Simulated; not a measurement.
**InHg: response to strain**

InHg is deformed so: equal xy, yz and zx engineering shear strains of +1 %. What stress and forces result, by LAPW, PAW and all-electron datasets made for the crystal?

Program: an electronic-structure code. Level of theory: DFT PBEsol, scalar-relativistic. These are calculated values, not measurements.

## 1. The structure to begin with

Symmetry: R-3m, No. 166, trigonal system. Conventional cell: a = 3.572 Å, b = 3.572 Å, c = 13.168 Å, α = 90.00°, β = 90.00°, γ = 120.00°. In (site symmetry -3m) is surrounded by 6 Hg at 3.01 Å. Around Hg (site symmetry -3m) lie 6 In at 3.01 Å.

As a file:

```
CELL_PARAMETERS angstrom
1.78600 1.03115 4.38933
-1.78600 1.03115 4.38933
0.00000 -2.06230 4.38933
ATOMIC_POSITIONS crystal
In 0.50000 0.50000 0.50000
Hg 0.00000 0.00000 0.00000
```

Atoms are numbered in the order of the input: In1, Hg2.

## 2. The deformed structure

Space group R-3m before, P-1 after.

## 3. All-electron LAPW

input.yaml

```yaml
crystal:
  lattice:
    - [1.8131039637, 1.0620251459, 4.4034157503]
    - [-1.7588991789, 1.0441651301, 4.3855557346]
    - [0.0116351651, -2.040350326, 4.3790185151]
  atoms:
    - { symbol: In, position: [0.5, 0.5, 0.5] }
    - { symbol: Hg, position: [0.0, 0.0, 0.0] }
kpoints:
  mp_grid: { grid: [11, 11, 11] }
  band_path:
    path:
      - [0.0, 0.0, 0.0]
      - [-0.5, -0.5, -0.5]
      - [0.5, 0.0, 0.0]
      - [0.0, 0.0, 0.0]
      - [0.0, 0.0, 0.5]
      - [0.0, -0.5, 0.0]
      - [0.0, 0.0, 0.0]
      - [0.5, 0.0, 0.5]
      - [-0.5, -0.5, 0.0]
    npoints: 5
scf:
  occupations: { method: fermi_dirac, width: 0.05 }
hamiltonian:
  xc: pbesol
  pseudopotentials: { kind: all_electron, lapw: { basis_error: 0.001 } }
output:
  forces: true
  stress: true
  eigenvalues: true
```

The run is started by

```console
> dft run input.yaml --threads 1 --pin off --max-ram 3072MiB --backend cpu --events-out ev --progress --plain --runs-dir out
```

Output:

```text
LAPW: plane waves up to 7.659 Å⁻¹, error target 1.0e-3 eV per atom; small_component_spin mean_spin; In in spheres of 1.487 Å, 21 of its electrons in bands, Dirac shells []; Hg in spheres of 1.510 Å, 34 of its electrons in bands, Dirac shells []
Engine: dft
Pseudopotentials: kind: all_electron
Pseudopotential: In, LAPW, valence charge 21, Koelling and Harmon's equation, gaussian nucleus
Pseudopotential: Hg, LAPW, valence charge 34, Koelling and Harmon's equation, gaussian nucleus
Functional definition: PBEsol
  exchange = pbesol_x
  correlation = pbesol_c
Crystal: 2 atoms, lattice volume = 48.498 Å³
Basis set: ecut = 223.48879516641583 eV, 387 PW (Γ), FFT grids on a1−a2, a2−a3, a3, exchange–correlation at level 2
Bands: 33, of which v1, the nominal top of the filled ones, is band 28 counted from 1 (27 counted from 0)
Symmetry: 2 space group operations
Space group: P-1 (ITA 2), of the structure as read, at distance tolerance 3.6e-5 Å
k-points: 666 of 1331
Non-local potential: In, projectors of the file, none
Non-local potential: Hg, projectors of the file, none
Initial density: superposition of atomic densities (chi_scale 0.1, normalization cell, long waves kept (reshape's long-wave potential 0.00 eV rms))
Initial wavefunctions: plane waves of lowest kinetic energy (no species holds an atomic orbital)
Functional: x = pbesol(κ = 0.804, μ = 0.12345679012345678), c = pbesol(β = 0.046)
iter 1 solved again at ethr=2.48e-4 eV; its pass at ethr=1.00e-1 eV (dr2=1.36e-1 eV) is discarded
SCF iter   1: F=—  HF=-693658.246838 eV  |F-HF|=—  |Δ(HF+E_count)|=         —  Δρ=1.40e-2  dr2=1.37e-1  ethr=2.48e-4  ⟨swp⟩=3.0  Hψ=138505  notcnv=0
preconditioner: auto → LDOS  [metal: Δε(μ)=0.010 eV  Ē_g=14.887 eV  σ=0.050 eV  W_gap=0.05  n_scr=16 (ndim 8)  ℏωp=26.7 eV  f_vac=0.022  D(μ)=0.89/eV (n_scr^D=2)  β→1.0]
iter 2 solved again at ethr=2.28e-6 eV; its pass at ethr=2.48e-4 eV (dr2=1.26e-3 eV) is discarded
SCF iter   2: F=—  HF=-693658.220038 eV  |F-HF|=—  |Δ(HF+E_count)|=   2.68e-2  Δρ=2.13e-3  dr2=1.26e-3  ethr=2.28e-6  ⟨swp⟩=2.0  Hψ=116220  notcnv=0
SCF iter   3: F=—  HF=-693658.066001 eV  |F-HF|=—  |Δ(HF+E_count)|=   1.54e-1  Δρ=2.33e-3  dr2=3.01e-3  ethr=2.28e-6  ⟨swp⟩=3.0  Hψ=75051  notcnv=0
SCF iter   4: F=—  HF=-693658.059009 eV  |F-HF|=—  |Δ(HF+E_count)|=   6.99e-3  Δρ=7.74e-4  dr2=3.35e-4  ethr=2.28e-6  ⟨swp⟩=2.6  Hψ=63758  notcnv=0
SCF iter   5: F=—  HF=-693658.058844 eV  |F-HF|=—  |Δ(HF+E_count)|=   1.66e-4  Δρ=2.13e-4  dr2=2.27e-5  ethr=6.09e-7  ⟨swp⟩=2.0  Hψ=63063  notcnv=0
SCF iter   6: F=—  HF=-693658.058861 eV  |F-HF|=—  |Δ(HF+E_count)|=   1.66e-5  Δρ=3.35e-5  dr2=4.72e-7  ethr=4.13e-8  ⟨swp⟩=2.5  Hψ=63488  notcnv=0
SCF iter   7: F=—  HF=-693658.058859 eV  |F-HF|=—  |Δ(HF+E_count)|=   1.75e-6  Δρ=1.80e-5  dr2=1.21e-7  ethr=8.58e-10  ⟨swp⟩=2.1  Hψ=63115  notcnv=0
SCF iter   8: F=-693658.058859 eV  HF=-693658.058859 eV  |F-HF|=1.51e-9  |Δ(HF+E_count)|=   8.07e-8  Δρ=2.96e-6  dr2=3.69e-9  ethr=2.20e-10  ⟨swp⟩=2.5  Hψ=63483  notcnv=0
SCF 1 converged in 8 iterations: F = -693658.058859 eV  dr2 = 3.69e-9
NSCF: frozen V_eff on 41 k-points
SCF converged after 8 iterations
Free energy (F): -693658.058859 eV
Harris-Foulkes:  -693658.058859 eV  (|F-HF|=1.51e-9)
Internal energy: -693658.051433 eV  (E = F + TS)
E sigma→0 (E₀):  -693658.055146 eV
Entropy (-TS):   -0.007426 eV (-3.713 meV/atom)
Fermi energy:    16.094824 eV
--- Per-component energies (eV) ---
  E_band       = -1944.776845
  E_kinetic    = 778405.294522
  E_xc         = -14268.525618
  E_electrostatic = -1457794.820336  (all electrons and nuclei)
  E_smearing   = -0.007426  (= −TS)
  E_closure    = 0.000000  (closes the sum)
  E_atoms      = -693654.455012  (free atoms, spherical and without spin; not in F)
  Σ components = -693658.058859   (vs F -693658.058859, Δ=0.00e0)
  Basis errors (estimates in eV, not in F): energy 3.1e-4 per atom: plane waves 2.9e-4 (1.5e-4 summed), levels above the bands 1.2e-71, relativity 1.3e-8, radial functions 2.0e-5, core shells 6.8e-7; eigenvalues (radial functions only) 2.2e-6; not estimated: angular momenta, meshes, grids; target (lapw.basis_error) 1.0e-3; muffin-tin radii In 1.487 Å, Hg 1.510 Å
--- Forces (eV/Å), atoms counted from 1 ---
  atom   1  In     0.00000000     0.00000000     0.00000000
  atom   2  Hg     0.00000000     0.00000000     0.00000000
  max |Σ_I F_I| component: 0.00e0 eV/Å
--- Stress (GPa, compression-positive) ---
        0.707554       0.045267      -0.000803
        0.045267       0.488353      -0.113405
       -0.000803      -0.113405       0.366590
  P = ⅓ Tr σ = 0.5208 GPa (5.208 kbar)
--- Band table (eV; the first three rows and the last of 666) ---
  k-point 0: bands = ["-99.2394", "-99.2167", "-77.2134", "-77.2134", "-77.2127", "-77.2118", "-77.2087", "-77.2086", "-77.2054", "-57.7683", "-57.7668", "-57.7477", "-47.6271", "-47.5766", "-47.5746", "1.4792", "1.4939", "1.5036", "1.5862", "1.5926", "6.3496", "8.5710", "8.9078", "8.9373", "9.1414", "9.1484", "14.9913", "16.5460", "22.4759", "22.7182", "25.5894", "26.3756", "26.6312"]
  k-point 1: bands = ["-99.2394", "-99.2167", "-77.2134", "-77.2134", "-77.2127", "-77.2118", "-77.2087", "-77.2086", "-77.2054", "-57.7685", "-57.7669", "-57.7477", "-47.6271", "-47.5768", "-47.5750", "1.4874", "1.4970", "1.5134", "1.5834", "1.5900", "6.4977", "8.6082", "8.8971", "8.9648", "9.0836", "9.1245", "15.0135", "16.7995", "21.5630", "22.3848", "25.1233", "25.4148", "26.1761"]
  k-point 2: bands = ["-99.2393", "-99.2167", "-77.2134", "-77.2134", "-77.2127", "-77.2118", "-77.2087", "-77.2086", "-77.2054", "-57.7689", "-57.7670", "-57.7477", "-47.6270", "-47.5773", "-47.5761", "1.4797", "1.5259", "1.5456", "1.5674", "1.5953", "6.9304", "8.6620", "8.8808", "8.9521", "9.0473", "9.0928", "15.0533", "17.4821", "19.5828", "22.0068", "23.4679", "24.5368", "25.1003"]
  k-point 665: bands = ["-99.2392", "-99.2167", "-77.2134", "-77.2134", "-77.2127", "-77.2118", "-77.2087", "-77.2086", "-77.2054", "-57.7690", "-57.7684", "-57.7475", "-47.6267", "-47.5823", "-47.5761", "1.4336", "1.5058", "1.5818", "1.6310", "1.6941", "8.3205", "8.4511", "8.8215", "8.9020", "9.4573", "10.8240", "12.0772", "16.3880", "20.0198", "21.1145", "21.8237", "22.9591", "23.0401"]
```

Run time: 3.7 min. Hardware: 1 thread of Arm Neoverse V2, shared host; peak memory 2.1 GiB.

This run gives: pressure 0.52 GPa; no gap.

## 4. Frozen-core PAW

input.yaml

```yaml
crystal:
  lattice:
    - [1.8131039637, 1.0620251459, 4.4034157503]
    - [-1.7588991789, 1.0441651301, 4.3855557346]
    - [0.0116351651, -2.040350326, 4.3790185151]
  atoms:
    - { symbol: In, position: [0.5, 0.5, 0.5] }
    - { symbol: Hg, position: [0.0, 0.0, 0.0] }
kpoints:
  mp_grid: { grid: [11, 11, 11] }
scf:
  occupations: { method: fermi_dirac, width: 0.05 }
hamiltonian:
  xc: pbesol
  pseudopotentials: { kind: paw }
output:
  forces: true
  stress: true
  eigenvalues: true
  efg: { contact_densities: true }
```

The run is started by

```console
> dft run input.yaml --threads 1 --pin off --max-ram 3072MiB --backend cpu --events-out ev --progress --plain --runs-dir out
```

Output:

```text
In, Hg: output.efg is read without spin–orbit coupling, which moves field gradients at and beside such atoms by some per cent and up to a factor of two; PAW files take it under magnetization.noncollinear and magnetization.spin_orbit
[... 1 set-up line as earlier in the session ...]
Pseudopotentials: kind: paw
Pseudopotential: In, paw, valence charge 13, recommended cutoff 420 eV (normal)
Pseudopotential: Hg, paw, valence charge 20, recommended cutoff 420 eV (normal)
[... 3 set-up lines as earlier in the session ...]
Crystal: 2 atoms, lattice volume = 48.498 Å³
Basis set: ecut = 420 eV, 925 PW (Γ), exchange–correlation on 72×72×72 points (8 copies of the dense FFT grid, shifted against one another)
Bands: 21, of which v1, the nominal top of the filled ones, is band 17 counted from 1 (16 counted from 0)
[... 2 set-up lines as earlier in the session ...]
k-points: 666 of 1331
Non-local potential: In, projectors of the file, l = 0: 2, l = 1: 2, l = 2: 2, l = 3: 2
Non-local potential: Hg, projectors of the file, l = 0: 3, l = 1: 2, l = 2: 2, l = 3: 1
PAW form: soft (Blöchl's): semilocal exchange-correlation on the pseudo side does not see the compensation charge
PAW frozen core: In, regenerated for the run's functional, and the local potential with it (the file was generated under x = pbe(κ = 0.804, μ = 0.2195149727645171), c = pbe(β = 0.06672455060314922))
PAW frozen core: Hg, regenerated for the run's functional, and the local potential with it (the file was generated under x = pbe(κ = 0.804, μ = 0.2195149727645171), c = pbe(β = 0.06672455060314922))
PAW one-centre angular grid: In, 590 points (default); XC on 64 Gauss nodes
PAW one-centre angular grid: Hg, 590 points (default); XC on 64 Gauss nodes
Initial density: superposition of atomic densities (neutral atoms: chi_scale 0, normalization atom), corrected by the library's trained network
Initial wavefunctions: pseudopotential atomic-orbital guess
[... 1 set-up line as earlier in the session ...]
SCF iter   1: F=—  HF=-19193.492197 eV  |F-HF|=—  |Δ(HF+E_count)|=         —  Δρ=3.72e-3  dr2=7.70e-3  ethr=1.77e-3  ⟨swp⟩=6.0  Hψ=61661  notcnv=0
preconditioner: auto → Kerker (q_TF=auto, 2.559 Å⁻¹)  [metal: Δε(μ)=0.005 eV  Ē_g=14.328 eV  σ=0.050 eV  W_gap=0.02  n_scr=14 (ndim 8)  ℏωp=26.7 eV  f_vac=0.000  D(μ)=0.93/eV (n_scr^D=2)]
SCF iter   2: F=—  HF=-19193.490180 eV  |F-HF|=—  |Δ(HF+E_count)|=   2.02e-3  Δρ=1.49e-3  dr2=1.52e-3  ethr=2.33e-5  ⟨swp⟩=2.7  Hψ=27523  notcnv=0  defer=2
SCF iter   3: F=—  HF=-19193.489656 eV  |F-HF|=—  |Δ(HF+E_count)|=   5.24e-4  Δρ=5.05e-4  dr2=1.58e-4  ethr=4.61e-6  ⟨swp⟩=2.1  Hψ=20224  notcnv=0  defer=2
SCF iter   4: F=—  HF=-19193.489620 eV  |F-HF|=—  |Δ(HF+E_count)|=   3.61e-5  Δρ=1.23e-4  dr2=1.11e-5  ethr=4.79e-7  ⟨swp⟩=2.6  Hψ=21070  notcnv=0  defer=2
SCF iter   5: F=—  HF=-19193.489621 eV  |F-HF|=—  |Δ(HF+E_count)|=   4.93e-7  Δρ=5.66e-5  dr2=1.37e-6  ethr=3.35e-8  ⟨swp⟩=2.0  Hψ=18616  notcnv=0  defer=2
SCF iter   6: F=—  HF=-19193.489621 eV  |F-HF|=—  |Δ(HF+E_count)|=   2.58e-7  Δρ=1.65e-5  dr2=1.33e-7  ethr=4.16e-9  ⟨swp⟩=2.0  Hψ=22878  notcnv=0  defer=2
SCF iter   7: F=-19193.489621 eV  HF=-19193.489621 eV  |F-HF|=2.26e-9  |Δ(HF+E_count)|=   1.11e-9  Δρ=3.65e-6  dr2=8.29e-9  ethr=3.03e-10  ⟨swp⟩=5.1  Hψ=48157  notcnv=0
SCF 1 converged in 7 iterations: F = -19193.489621 eV  dr2 = 8.29e-9
SCF converged after 7 iterations
Free energy (F): -19193.489621 eV
Harris-Foulkes:  -19193.489621 eV  (|F-HF|=2.26e-9)
Internal energy: -19193.482193 eV  (E = F + TS)
E sigma→0 (E₀):  -19193.485907 eV
Entropy (-TS):   -0.007427 eV (-3.714 meV/atom)
Fermi energy:    12.794282 eV
--- Per-component energies (eV) ---
  E_band       = -427.733436
  E_kinetic    = 846.793038
  E_local      = -3768.135606  (includes V_loc(G=0)·N_el)
  E_nonlocal   = 442.677873
  E_hartree    = 1578.606690
  E_xc         = -433.750211
  E_vxc        = -363.159236  (∫ρ·V_xc dr)
  E_paw        = -13882.261616  (= ΣΔE_a)
  E_vpaw       = -743.119642  (= ΣTr[D̂ρ^β])
  E_aug_tail   = 0.000911  (compensation charges beyond the density's cutoff)
  E_ewald      = -3977.977826
  E_core_change = 0.564554  (= ΣΔE_core)
  E_smearing   = -0.007427  (= −TS)
  E_closure    = -0.000000  (closes the sum)
  Σ components = -19193.489621   (vs F -19193.489621, Δ=0.00e0)
--- Forces (eV/Å), atoms counted from 1 ---
  atom   1  In     0.00000000     0.00000000     0.00000000
  atom   2  Hg     0.00000000     0.00000000     0.00000000
  max |Σ_I F_I| component: 0.00e0 eV/Å
--- Stress (GPa, compression-positive) ---
        0.699809       0.045184      -0.000917
        0.045184       0.481017      -0.113279
       -0.000917      -0.113279       0.352343
  P = ⅓ Tr σ = 0.5111 GPa (5.111 kbar)
--- PAW observables at the nuclei: V_zz in 10²¹ V/m², potentials from the cell's mean, atoms counted from 1 ---
  atom   1  In V_zz =    -6.317527   η = 0.1145   by run symmetry: allowed
            electrostatic potential = -7942.782217 V   contact ρ = 1131413.873715 e/Å³
  atom   2  Hg V_zz =   -16.019700   η = 0.0717   by run symmetry: allowed
            electrostatic potential = -16793.565315 V   contact ρ = 14111894.625898 e/Å³
--- Band table (eV; the first three rows and the last of 666) ---
  k-point 0: bands = ["-102.5226", "-50.9321", "-50.8783", "-50.8761", "-1.8215", "-1.8089", "-1.7994", "-1.7151", "-1.7088", "3.0491", "5.2698", "5.6085", "5.6380", "5.8404", "5.8474", "11.6910", "13.2453", "19.1753", "19.4176", "22.2909", "23.0777"]
  k-point 1: bands = ["-102.5226", "-50.9321", "-50.8785", "-50.8765", "-1.8136", "-1.8055", "-1.7894", "-1.7180", "-1.7115", "3.1972", "5.3071", "5.5977", "5.6654", "5.7827", "5.8235", "11.7131", "13.4990", "18.2623", "19.0841", "21.8242", "22.1159"]
  k-point 2: bands = ["-102.5226", "-50.9320", "-50.8790", "-50.8776", "-1.8228", "-1.7751", "-1.7568", "-1.7341", "-1.7066", "3.6299", "5.3613", "5.5806", "5.6516", "5.7469", "5.7929", "11.7528", "14.1816", "16.2821", "18.7058", "20.1681", "21.2371"]
  k-point 665: bands = ["-102.5225", "-50.9317", "-50.8840", "-50.8776", "-1.8689", "-1.7956", "-1.7195", "-1.6699", "-1.6091", "5.0201", "5.1512", "5.5202", "5.6012", "6.1580", "7.5237", "8.7768", "13.0875", "16.7195", "17.8135", "18.5229", "19.6587"]
```

It took 35 s on 1 thread of Arm Neoverse V2, shared host; peak memory 0.79 GiB.

Result: pressure 0.51 GPa; no gap; Vzz In1 -6.32 (η = 0.11), Hg2 -16.02 (η = 0.07) (10²¹ V/m²).

(Continued in part 2 of 2.)
